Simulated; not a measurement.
**Te: structure types compared**

Which of 2 starting structures gives the lowest energy for Te? Each is relaxed alike.

The COD entry's cell or inner coordinates are ideal or old and differ from later refinements, so a difference from it is no clean test against experiment.

Computed with an electronic-structure code (DFT PBE, scalar-relativistic, plane waves, PAW, unless a step's input says otherwise).

3 further runs of the same task are left out: 3 set aside as unsound or not needed.

## Step 1: The system as given

Symmetry: P6/mmm, No. 191, hexagonal system. Conventional cell: a = 5.066 Å, b = 5.066 Å, c = 4.319 Å, α = 90.00°, β = 90.00°, γ = 120.00°. Around Te (site symmetry -6m2) lie 3 Te at 2.93 Å. Te (site symmetry 6/mmm) is surrounded by 12 Te at 3.64 Å.

Coordinates:

```cif
data_structure
_symmetry_space_group_name_H-M 'P6/mmm'
_symmetry_Int_Tables_number 191
_cell_length_a 5.0663
_cell_length_b 5.0663
_cell_length_c 4.3187
_cell_angle_alpha 90.000
_cell_angle_beta 90.000
_cell_angle_gamma 120.000
_cell_volume 96.00
loop_
_atom_site_label
_atom_site_type_symbol
_atom_site_symmetry_multiplicity
_atom_site_Wyckoff_symbol
_atom_site_fract_x
_atom_site_fract_y
_atom_site_fract_z
_atom_site_occupancy
Te1 Te 2 d 0.33333 0.66667 0.50000 1
Te2 Te 1 a 0.00000 0.00000 0.00000 1
```

This is candidate A: Hg type (P6/mmm, No. 191).

## Step 2: Probe: one point at the start (candidate A)

Input file input.yaml:

```yaml
crystal:
  lattice:
    - [5.0663414619, 0.0, 0.0]
    - [-2.5331707309, 4.3875804102, 0.0]
    - [0.0, 0.0, 4.318663597]
  atoms:
    - { symbol: Te, position: [0.3333333333, 0.6666666667, 0.5] }
    - { symbol: Te, position: [0.0, 0.0, 0.0] }
    - { symbol: Te, position: [0.6666666667, 0.3333333333, 0.5] }
basis:
  ecutwfc: 420
kpoints:
  mp_grid: { grid: [6, 6, 4] }
hamiltonian:
  xc: pbe
scf:
  occupations: { method: gaussian, width: 0.1 }
  lower_state_search: "off"
output:
  forces: true
  stress: true
  eigenvalues: true
```

The program printed, shortened:

```text
Warning: RAYON_NUM_THREADS=1 ignored (pool sized by the plan → 1); use --threads N
[...]
Pseudopotentials: kind: paw
Pseudopotential: Te, paw, valence charge 16, recommended cutoff 420 eV (normal), Te.paw
Functional definition: PBE
[...]
Crystal: 3 atoms, lattice volume = 95.999 Å³
Basis set: ecut = 420 eV, 1917 PW (Γ), exchange–correlation on 72×72×60 points (8 copies of the dense FFT grid, shifted against one another)
Bands: 29, of which v1, the nominal top of the filled ones, is band 24 counted from 1 (23 counted from 0)
Symmetry: 24 space group operations
Space group: P6/mmm (ITA 191), of the structure as read, at distance tolerance 4.6e-5 Å
k-points: 21 of 144
[...]
SCF iter   7: F=-20938.562234 eV  HF=-20938.562234 eV  |F-HF|=9.23e-9  |Δ(HF+E_count)|=   3.16e-8  Δρ=2.77e-6  dr2=8.93e-9  ethr=2.08e-10  ⟨swp⟩=7.6  Hψ=2490  notcnv=0
[...]
SCF converged after 7 iterations
Free energy (F): -20938.562234 eV
[...]
E sigma→0 (E₀):  -20938.557330 eV
Entropy (-TS):   -0.009808 eV (-3.269 meV/atom)
Fermi energy:    9.367433 eV
[...]
--- Forces (eV/Å), atoms counted from 1 ---
  atom   1  Te     0.00000000     0.00000000    -0.00000000
  atom   2  Te    -0.00000000    -0.00000000     0.00000000
  atom   3  Te     0.00000000    -0.00000000     0.00000000
[...]
--- Stress (GPa, compression-positive) ---
        2.489186       0.000000      -0.000000
        0.000000       2.489186      -0.000000
       -0.000000      -0.000000      -3.394148
  P = ⅓ Tr σ = 0.5281 GPa (5.281 kbar)
--- Band table (eV; the first three rows and the last of 21) ---
[...]
```

Wall time 2.6 s (1 thread of an x86-64 CPU, shared host); peak memory 0.4 GiB.

The probe gives pressure 0.5 GPa, largest force 0.00 eV/Å, gap on this mesh none (metal). By this gap the next run takes a mesh of 12×12×12.

## Step 3: The relaxation (candidate A)

input.yaml: that of step 2 with these lines changed.

```diff
@@ -12,3 +12,3 @@
 kpoints:
-  mp_grid: { grid: [6, 6, 4] }
+  mp_grid: { grid: [12, 12, 12] }
 hamiltonian:
@@ -17,3 +17,2 @@
   occupations: { method: gaussian, width: 0.1 }
-  lower_state_search: "off"
 output:
@@ -22 +21,6 @@
   eigenvalues: true
+relax:
+  adjacent_minimum: "off"
+  f_tol: 0.01
+  max_steps: 80
+  cell: { stress_tol: 0.05 }
```

The program printed:

```text
Warning: RAYON_NUM_THREADS=1 ignored (pool sized by the plan → 1); use --threads N
Engine: dft, x86_64-unknown-linux-gnu
[... 3 set-up lines as earlier in the session ...]
  parameter kappa = 0.804
  parameter beta = 0.06672455060314922
  exchange = pbe_x(kappa = kappa, mu = beta*pi^2/3)
  correlation = pbe_c(beta = beta)
Crystal: 3 atoms, lattice volume = 95.999 Å³
Basis set: ecut = 420 eV, 1917 PW (Γ), exchange–correlation on 72×72×60 points (8 copies of the dense FFT grid, shifted against one another)
Bands: 29, of which v1, the nominal top of the filled ones, is band 24 counted from 1 (23 counted from 0)
[... 2 set-up lines as earlier in the session ...]
k-points: 133 of 1728
Non-local potential: Te, projectors of the file, l = 0: 2, l = 1: 2, l = 2: 2, l = 3: 2
PAW form: soft (Blöchl's): semilocal exchange-correlation on the pseudo side does not see the compensation charge
PAW one-centre angular grid: Te, 590 points (default); XC on 64 Gauss nodes
Initial density: superposition of atomic densities (neutral atoms: chi_scale 0, normalization atom), corrected by the library's trained network
Initial wavefunctions: pseudopotential atomic-orbital guess
Functional: x = pbe(κ = 0.804, μ = 0.2195149727645171), c = pbe(β = 0.06672455060314922)
SCF iter   1: F=—  HF=-20938.515506 eV  |F-HF|=—  |Δ(HF+E_count)|=         —  Δρ=2.04e-3  dr2=3.96e-3  ethr=1.77e-3  ⟨swp⟩=7.1  Hψ=17274  notcnv=0
preconditioner: auto → Kerker (q_TF=auto, 2.431 Å⁻¹)  [metal: Δε(μ)=0.009 eV  Ē_g=8.532 eV  σ=0.100 eV  W_gap=0.05  n_scr=20 (ndim 8)  ℏωp=16.1 eV  f_vac=0.003  D(μ)=2.80/eV (n_scr^D=20)]
SCF iter   2: F=—  HF=-20938.513600 eV  |F-HF|=—  |Δ(HF+E_count)|=   1.91e-3  Δρ=1.24e-3  dr2=1.45e-3  ethr=8.26e-6  ⟨swp⟩=2.0  Hψ=8001  notcnv=0
SCF iter   3: F=—  HF=-20938.514146 eV  |F-HF|=—  |Δ(HF+E_count)|=   5.46e-4  Δρ=4.23e-4  dr2=2.76e-4  ethr=3.02e-6  ⟨swp⟩=3.0  Hψ=7223  notcnv=0
SCF iter   4: F=—  HF=-20938.514147 eV  |F-HF|=—  |Δ(HF+E_count)|=   6.71e-7  Δρ=1.92e-4  dr2=7.26e-5  ethr=5.74e-7  ⟨swp⟩=2.7  Hψ=5118  notcnv=0
SCF iter   5: F=—  HF=-20938.514111 eV  |F-HF|=—  |Δ(HF+E_count)|=   3.57e-5  Δρ=6.63e-5  dr2=6.64e-6  ethr=1.51e-7  ⟨swp⟩=2.0  Hψ=7002  notcnv=0
SCF iter   6: F=—  HF=-20938.514113 eV  |F-HF|=—  |Δ(HF+E_count)|=   1.78e-6  Δρ=3.14e-5  dr2=1.24e-6  ethr=1.38e-8  ⟨swp⟩=2.0  Hψ=5009  notcnv=0
SCF iter   7: F=—  HF=-20938.514113 eV  |F-HF|=—  |Δ(HF+E_count)|=   3.52e-7  Δρ=1.20e-5  dr2=1.42e-7  ethr=2.59e-9  ⟨swp⟩=2.0  Hψ=5669  notcnv=0
SCF iter   8: F=-20938.514113 eV  HF=-20938.514113 eV  |F-HF|=2.05e-8  |Δ(HF+E_count)|=   6.33e-8  Δρ=4.46e-6  dr2=2.66e-8  ethr=2.08e-10  ⟨swp⟩=7.4  Hψ=15343  notcnv=0
SCF 1 converged in 8 iterations: F = -20938.514113 eV  dr2 = 2.66e-8
relax step   1: F+E_penalty+E_count = -20938.51411251 eV  Δ(F+E_penalty+E_count) = +0.000e0 eV  max|allowed force component| = 3.238e-17 eV/Å  Δτ_max = 0.0000 Å  P = +0.793 GPa  Ω = 95.999 Å³  (8 SCF iters, dr2 threshold 1.00e-7 eV, accepted)
Crystal: 3 atoms, lattice volume = 96.403 Å³
Basis set: ecut = 420 eV, 1867 PW (Γ), exchange–correlation on 72×72×60 points (8 copies of the dense FFT grid, shifted against one another)
Initial density: handed on by an earlier stage of this run
Initial wavefunctions: those handed on with the density
iter 1 solved again at ethr=1.69e-5 eV; its pass at ethr=3.10e-3 eV (dr2=8.12e-3 eV) is discarded
SCF iter   1: F=—  HF=-20938.658073 eV  |F-HF|=—  |Δ(HF+E_count)|=         —  Δρ=1.85e-3  dr2=7.46e-3  ethr=1.69e-5  ⟨swp⟩=2.0  Hψ=22483  notcnv=0
preconditioner: auto → Kerker (q_TF=auto, 2.429 Å⁻¹)  [metal: Δε(μ)=0.007 eV  Ē_g=8.407 eV  σ=0.100 eV  W_gap=0.04  n_scr=26 (ndim 8)  ℏωp=16.0 eV  f_vac=0.000  D(μ)=2.92/eV (n_scr^D=20)]
SCF iter   2: F=—  HF=-20938.657257 eV  |F-HF|=—  |Δ(HF+E_count)|=   8.16e-4  Δρ=1.08e-3  dr2=2.09e-3  ethr=1.56e-5  ⟨swp⟩=1.0  Hψ=3857  notcnv=0
SCF iter   3: F=—  HF=-20938.657129 eV  |F-HF|=—  |Δ(HF+E_count)|=   1.28e-4  Δρ=3.14e-4  dr2=1.39e-4  ethr=4.36e-6  ⟨swp⟩=2.0  Hψ=4808  notcnv=0
SCF iter   4: F=—  HF=-20938.657154 eV  |F-HF|=—  |Δ(HF+E_count)|=   2.48e-5  Δρ=7.95e-5  dr2=9.45e-6  ethr=2.89e-7  ⟨swp⟩=2.0  Hψ=5047  notcnv=0
SCF iter   5: F=—  HF=-20938.657157 eV  |F-HF|=—  |Δ(HF+E_count)|=   3.12e-6  Δρ=2.48e-5  dr2=7.96e-7  ethr=1.97e-8  ⟨swp⟩=2.3  Hψ=5801  notcnv=0
SCF iter   6: F=-20938.657157 eV  HF=-20938.657157 eV  |F-HF|=3.96e-8  |Δ(HF+E_count)|=   2.89e-7  Δρ=6.49e-6  dr2=9.82e-8  ethr=6.25e-10  ⟨swp⟩=6.9  Hψ=16681  notcnv=0
SCF 2 converged in 6 iterations: F = -20938.657157 eV  dr2 = 9.82e-8
relax step   2: F+E_penalty+E_count = -20938.65715707 eV  Δ(F+E_penalty+E_count) = -1.430e-1 eV  max|allowed force component| = 2.776e-17 eV/Å  Δτ_max = 0.0000 Å  P = -1.122 GPa  Ω = 96.403 Å³  energy of the carried Pulay correction = -1.411e-4 eV  (6 SCF iters, dr2 threshold 3.00e-7 eV, accepted)
Crystal: 3 atoms, lattice volume = 92.364 Å³
Basis set: ecut = 420 eV, 1783 PW (Γ), exchange–correlation on 72×72×60 points (8 copies of the dense FFT grid, shifted against one another)
iter 1 solved again at ethr=3.82e-6 eV; its pass at ethr=3.10e-3 eV (dr2=1.83e-3 eV) is discarded
SCF iter   1: F=—  HF=-20938.743356 eV  |F-HF|=—  |Δ(HF+E_count)|=         —  Δρ=1.15e-3  dr2=1.42e-3  ethr=3.82e-6  ⟨swp⟩=2.0  Hψ=22578  notcnv=0
preconditioner: auto → Kerker (q_TF=auto, 2.446 Å⁻¹)  [metal: Δε(μ)=0.021 eV  Ē_g=8.498 eV  σ=0.100 eV  W_gap=0.12  n_scr=26 (ndim 8)  ℏωp=16.4 eV  f_vac=0.000  D(μ)=2.44/eV (n_scr^D=20)]
SCF iter   2: F=—  HF=-20938.743300 eV  |F-HF|=—  |Δ(HF+E_count)|=   5.65e-5  Δρ=7.25e-4  dr2=5.37e-4  ethr=2.95e-6  ⟨swp⟩=1.0  Hψ=3857  notcnv=0
SCF iter   3: F=—  HF=-20938.743317 eV  |F-HF|=—  |Δ(HF+E_count)|=   1.66e-5  Δρ=1.08e-4  dr2=1.27e-5  ethr=1.12e-6  ⟨swp⟩=2.0  Hψ=5026  notcnv=0
SCF iter   4: F=—  HF=-20938.743329 eV  |F-HF|=—  |Δ(HF+E_count)|=   1.28e-5  Δρ=3.40e-5  dr2=1.58e-6  ethr=2.64e-8  ⟨swp⟩=2.7  Hψ=6994  notcnv=0
SCF iter   5: F=-20938.743330 eV  HF=-20938.743330 eV  |F-HF|=1.73e-8  |Δ(HF+E_count)|=   2.98e-7  Δρ=8.80e-6  dr2=1.10e-7  ethr=6.25e-10  ⟨swp⟩=7.2  Hψ=17215  notcnv=0
SCF 3 converged in 5 iterations: F = -20938.743330 eV  dr2 = 1.10e-7
relax step   3: F+E_penalty+E_count = -20938.74332965 eV  Δ(F+E_penalty+E_count) = -8.617e-2 eV  max|allowed force component| = 1.388e-17 eV/Å  Δτ_max = 0.0000 Å  P = -0.469 GPa  Ω = 92.364 Å³  energy of the carried Pulay correction = +4.620e-4 eV  (5 SCF iters, dr2 threshold 3.00e-7 eV, accepted)
[... from here on, the SCF cycles and remarks between the steps are left out ...]
relax step   4: F+E_penalty+E_count = -20938.79095862 eV  Δ(F+E_penalty+E_count) = -4.763e-2 eV  max|allowed force component| = 1.850e-17 eV/Å  Δτ_max = 0.0000 Å  P = +0.177 GPa  Ω = 88.924 Å³  energy of the carried Pulay correction = +9.890e-4 eV  (5 SCF iters, dr2 threshold 3.00e-7 eV, accepted)
relax step   5: F+E_penalty+E_count = -20938.80529360 eV  Δ(F+E_penalty+E_count) = -1.433e-2 eV  max|allowed force component| = 1.735e-17 eV/Å  Δτ_max = 0.0000 Å  P = +0.412 GPa  Ω = 87.201 Å³  energy of the carried Pulay correction = +1.246e-3 eV  (5 SCF iters, dr2 threshold 3.00e-7 eV, accepted)
relax step   6: F+E_penalty+E_count = -20938.81841643 eV  Δ(F+E_penalty+E_count) = -1.312e-2 eV  max|allowed force component| = 6.939e-18 eV/Å  Δτ_max = 0.0000 Å  P = -0.309 GPa  Ω = 87.470 Å³  energy of the carried Pulay correction = +1.147e-3 eV  (6 SCF iters, dr2 threshold 3.00e-7 eV, accepted)
relax step   7: F+E_penalty+E_count = -20938.87490498 eV  Δ(F+E_penalty+E_count) = -5.649e-2 eV  max|allowed force component| = 8.866e-18 eV/Å  Δτ_max = 0.0000 Å  P = +1.013 GPa  Ω = 85.429 Å³  energy of the carried Pulay correction = +1.445e-3 eV  (6 SCF iters, dr2 threshold 3.00e-7 eV, accepted)
relax step   8: F+E_penalty+E_count = -20938.79703533 eV  Δ(F+E_penalty+E_count) = +7.787e-2 eV  max|allowed force component| = 9.445e-18 eV/Å  Δτ_max = 0.0000 Å  P = +3.465 GPa  Ω = 84.146 Å³  energy of the carried Pulay correction = +1.605e-3 eV  (5 SCF iters, dr2 threshold 3.00e-7 eV, rejected (line search))
relax step   9: F+E_penalty+E_count = -20938.90210352 eV  Δ(F+E_penalty+E_count) = -2.720e-2 eV  max|allowed force component| = 4.240e-18 eV/Å  Δτ_max = 0.0000 Å  P = +0.018 GPa  Ω = 87.159 Å³  energy of the carried Pulay correction = +1.111e-3 eV  (9 SCF iters, accepted)
relax step  10: F+E_penalty+E_count = -20938.90297847 eV  Δ(F+E_penalty+E_count) = -8.750e-4 eV  max|allowed force component| = 4.240e-18 eV/Å  Δτ_max = 0.0000 Å  P = -0.029 GPa  Ω = 87.378 Å³  energy of the carried Pulay correction = +1.064e-3 eV  (3 SCF iters, dr2 threshold 3.00e-7 eV, accepted)
relax step  11: F+E_penalty+E_count = -20938.90311070 eV  Δ(F+E_penalty+E_count) = -1.322e-4 eV  max|allowed force component| = 1.446e-17 eV/Å  Δτ_max = 0.0000 Å  P = -0.007 GPa  Ω = 87.308 Å³  energy of the carried Pulay correction = +1.078e-3 eV  (3 SCF iters, dr2 threshold 4.46e-8 eV, accepted)
relax step  12: F+E_penalty+E_count = -20938.90682286 eV  Δ(F+E_penalty+E_count) = -3.712e-3 eV  max|allowed force component| = 1.388e-17 eV/Å  Δτ_max = 0.0000 Å  P = +0.098 GPa  Ω = 87.308 Å³  stress off target by 1.53e-1 GPa  SCF on the basis re-selected at this cell (its energy is not comparable with the rows above)  (6 SCF iters)
relax step  13: F+E_penalty+E_count = -20938.90691409 eV  Δ(F+E_penalty+E_count) = -9.123e-5 eV  max|allowed force component| = 2.313e-18 eV/Å  Δτ_max = 0.0000 Å  P = +0.020 GPa  Ω = 87.473 Å³  energy of the carried Pulay correction = -2.826e-5 eV  (3 SCF iters, dr2 threshold 5.83e-8 eV, accepted)
iter 1 solved again at ethr=9.74e-8 eV; its pass at ethr=3.10e-3 eV (dr2=4.67e-5 eV) is discarded
SCF iter   1: F=—  HF=-20938.906889 eV  |F-HF|=—  |Δ(HF+E_count)|=         —  Δρ=7.69e-5  dr2=1.17e-7  ethr=9.74e-8  ⟨swp⟩=3.3  Hψ=26770  notcnv=0
SCF iter   2: F=—  HF=-20938.906932 eV  |F-HF|=—  |Δ(HF+E_count)|=   4.32e-5  Δρ=3.90e-5  dr2=3.19e-8  ethr=2.44e-10  ⟨swp⟩=2.1  Hψ=6991  notcnv=0
SCF iter   3: F=—  HF=-20938.906944 eV  |F-HF|=—  |Δ(HF+E_count)|=   1.19e-5  Δρ=1.36e-6  dr2=5.74e-10  ethr=6.65e-11  ⟨swp⟩=1.4  Hψ=3999  notcnv=0
SCF iter   4: F=—  HF=-20938.906944 eV  |F-HF|=—  |Δ(HF+E_count)|=   7.63e-9  Δρ=6.13e-7  dr2=1.77e-10  ethr=1.20e-12  ⟨swp⟩=3.0  Hψ=7389  notcnv=0
SCF iter   5: F=-20938.906944 eV  HF=-20938.906944 eV  |F-HF|=1.82e-11  |Δ(HF+E_count)|=   1.35e-9  Δρ=1.21e-7  dr2=8.03e-12  ethr=1.00e-12  ⟨swp⟩=5.6  Hψ=20998  notcnv=0
SCF 14 converged in 5 iterations: F = -20938.906944 eV  dr2 = 8.03e-12
relax step  14: F+E_penalty+E_count = -20938.90694404 eV  Δ(F+E_penalty+E_count) = -2.996e-5 eV  max|allowed force component| = 6.553e-18 eV/Å  Δτ_max = 0.0000 Å  P = +0.020 GPa  Ω = 87.473 Å³  stress off target by 2.08e-2 GPa  SCF on the basis re-selected at this cell (its energy is not comparable with the rows above)  (5 SCF iters)
basis re-selected at this cell: Δ(F+E_penalty+E_count) = -2.996e-5 eV, ΔP = -0.000 GPa vs the last step (what re-selecting the basis moved, of the pressure what is left beyond the Pulay correction that the steps carried, after the strain that the cell walked since its last selection, with what the two solves' SCF thresholds leave and, on support functions, any second-order correction that the steps lacked; it is no measure of the basis error at this ecutwfc). This SCF's stress stands 2.08e-2 GPa from its target on what of the cell is left free (relax.cell.stress_tol is 5.00e-2 GPa) and its largest allowed force component is 6.55e-18 eV/Å (relax.f_tol is 1.00e-2 eV/Å): within both
SCF converged after 5 iterations
Free energy (F): -20938.906944 eV
Harris-Foulkes:  -20938.906944 eV  (|F-HF|=1.82e-11)
Internal energy: -20938.895840 eV  (E = F + TS)
E sigma→0 (E₀):  -20938.901392 eV
Entropy (-TS):   -0.011104 eV (-3.701 meV/atom)
Fermi energy:    10.839432 eV
--- Per-component energies (eV) ---
  E_band       = -696.958319
  E_kinetic    = 539.821694
  E_local      = -3171.595737  (includes V_loc(G=0)·N_el)
  E_nonlocal   = -931.850379
  E_hartree    = 2157.926678
  E_xc         = -372.222343
  E_vxc        = -311.508840  (∫ρ·V_xc dr)
  E_paw        = -13985.601294  (= ΣΔE_a)
  E_vpaw       = -1137.677626  (= ΣTr[D̂ρ^β])
  E_aug_tail   = -0.000570  (compensation charges beyond the density's cutoff)
  E_ewald      = -5175.373889
  E_smearing   = -0.011104  (= −TS)
  E_closure    = -0.000000  (closes the sum)
  Σ components = -20938.906944   (vs F -20938.906944, Δ=0.00e0)
--- Forces (eV/Å), atoms counted from 1 ---
  atom   1  Te     0.00000000     0.00000000    -0.00000000
  atom   2  Te     0.00000000     0.00000000     0.00000000
  atom   3  Te    -0.00000000    -0.00000000     0.00000000
  max |Σ_I F_I| component: 1.16e-18 eV/Å
--- Stress (GPa, compression-positive) ---
        0.018939      -0.000000       0.000000
       -0.000000       0.018939      -0.000000
       -0.000000      -0.000000       0.020752
  P = ⅓ Tr σ = 0.0195 GPa (0.195 kbar)
--- Band table (eV; the first three rows and the last of 133) ---
  k-point 0: bands = ["-26.6458", "-26.6287", "-26.5953", "-26.5953", "-26.5900", "-26.5900", "-26.5828", "-26.5828", "-26.5789", "-26.5789", "-26.1594", "-26.0850", "-26.0850", "-26.0168", "-26.0168", "-2.9693", "-0.0725", "0.0337", "6.2874", "6.2874", "6.6516", "6.6516", "12.2882", "13.0656", "13.0656", "14.6512", "14.8682", "17.0594", "19.0457"]
  k-point 1: bands = ["-26.6408", "-26.6236", "-26.5952", "-26.5952", "-26.5914", "-26.5914", "-26.5842", "-26.5842", "-26.5788", "-26.5788", "-26.1542", "-26.0864", "-26.0864", "-26.0167", "-26.0167", "-2.8715", "0.0193", "0.1124", "6.3754", "6.3754", "6.7557", "6.7557", "11.2842", "13.0724", "13.0724", "13.8191", "14.0153", "18.2276", "19.1580"]
  k-point 2: bands = ["-26.6269", "-26.6096", "-26.5954", "-26.5954", "-26.5948", "-26.5948", "-26.5878", "-26.5878", "-26.5785", "-26.5785", "-26.1400", "-26.0902", "-26.0902", "-26.0163", "-26.0163", "-2.5814", "0.2897", "0.3365", "6.6313", "6.6313", "7.0655", "7.0655", "9.4871", "12.1182", "12.2741", "13.0366", "13.0366", "18.6031", "18.6031"]
  k-point 132: bands = ["-26.6121", "-26.6070", "-26.6070", "-26.6020", "-26.6019", "-26.5890", "-26.5890", "-26.5686", "-26.5574", "-26.5574", "-26.1061", "-26.1061", "-26.0815", "-26.0149", "-26.0149", "0.5953", "0.5953", "1.1426", "5.2775", "5.6276", "5.6276", "9.0204", "9.9023", "9.9023", "10.5173", "10.5173", "13.0756", "14.6212", "18.0060"]
--- Relaxed structure (12 steps of the walk, 11 accepted, 2 SCFs on fresh bases) ---
  F+E_penalty+E_count = -20938.90694404 eV   max|allowed force component| = 6.553e-18 eV/Å   (the final SCF, on the basis selected at the relaxed cell)
  cell:  # Å, volume = 87.4726 Å³
    - [5.6833275265374805, -3.238308178272616e-11, 1.4295299865000667e-33]
    - [-2.8416637632406956, 4.9219060160250265, 6.175025803667991e-33]
    - [5.093747076410491e-33, 7.023770114277765e-33, 3.1270591098223917]
  atoms:
    - { symbol: Te, position: [0.33333333333333337, 0.6666666666666666, 0.5] }
    - { symbol: Te, position: [-6.142099463016941e-35, -6.37087656685624e-35, -3.262401377541028e-35] }
    - { symbol: Te, position: [0.6666666666666667, 0.3333333333333333, 0.5] }
```

Run time: 2.1 min. Hardware: 1 thread of an x86-64 CPU, shared host; peak memory 0.61 GiB.

Step by step:

| step | energy from step 1 (eV/cell) | largest force component (eV/Å) | pressure (GPa) | volume (Å³) |
| --- | --- | --- | --- | --- |
| 1 | 0.0000 | 0.0000 | 0.79 | 96.00 |
| 2 | -0.1430 | 0.0000 | -1.12 | 96.40 |
| 3 | -0.2292 | 0.0000 | -0.47 | 92.36 |
| 4 | -0.2768 | 0.0000 | 0.18 | 88.92 |
| 5 | -0.2912 | 0.0000 | 0.41 | 87.20 |
| 6 | -0.3043 | 0.0000 | -0.31 | 87.47 |
| 7 | -0.3608 | 0.0000 | 1.01 | 85.43 |
| 8 | -0.2829 | 0.0000 | 3.47 | 84.15 |
| 9 | -0.3880 | 0.0000 | 0.02 | 87.16 |
| 10 | -0.3889 | 0.0000 | -0.03 | 87.38 |
| 11 | -0.3890 | 0.0000 | -0.01 | 87.31 |
| 12 | -0.3927 | 0.0000 | 0.10 | 87.31 |
| 13 | -0.3928 | 0.0000 | 0.02 | 87.47 |
| 14 | -0.3928 | 0.0000 | 0.02 | 87.47 |

Step 1 is the start. Steps 12, 14 each repeat the geometry before them on a plane-wave basis chosen anew, so the energy can jump there without any move. The walk judges its steps with a correction for the finite basis (Pulay term) that this column leaves out, so accepted steps can climb here and lower ones be refused.

|  | before | after | change |
| --- | --- | --- | --- |
| a (Å) | 5.066 | 5.683 | +12.2 % |
| b (Å) | 5.066 | 5.683 | +12.2 % |
| c (Å) | 4.319 | 3.127 | -27.6 % |
| volume (Å³/atom) | 32.00 | 29.16 | -8.9 % |
| shortest distance (Å) | 2.925 | 3.127 | +6.9 % |
| space group (0.01 Å) | P6/mmm | P6/mmm | same |

The run keeps the 24 symmetry operations of the start, so it could not have lowered the symmetry.

(Continued in part 2 of 4.)
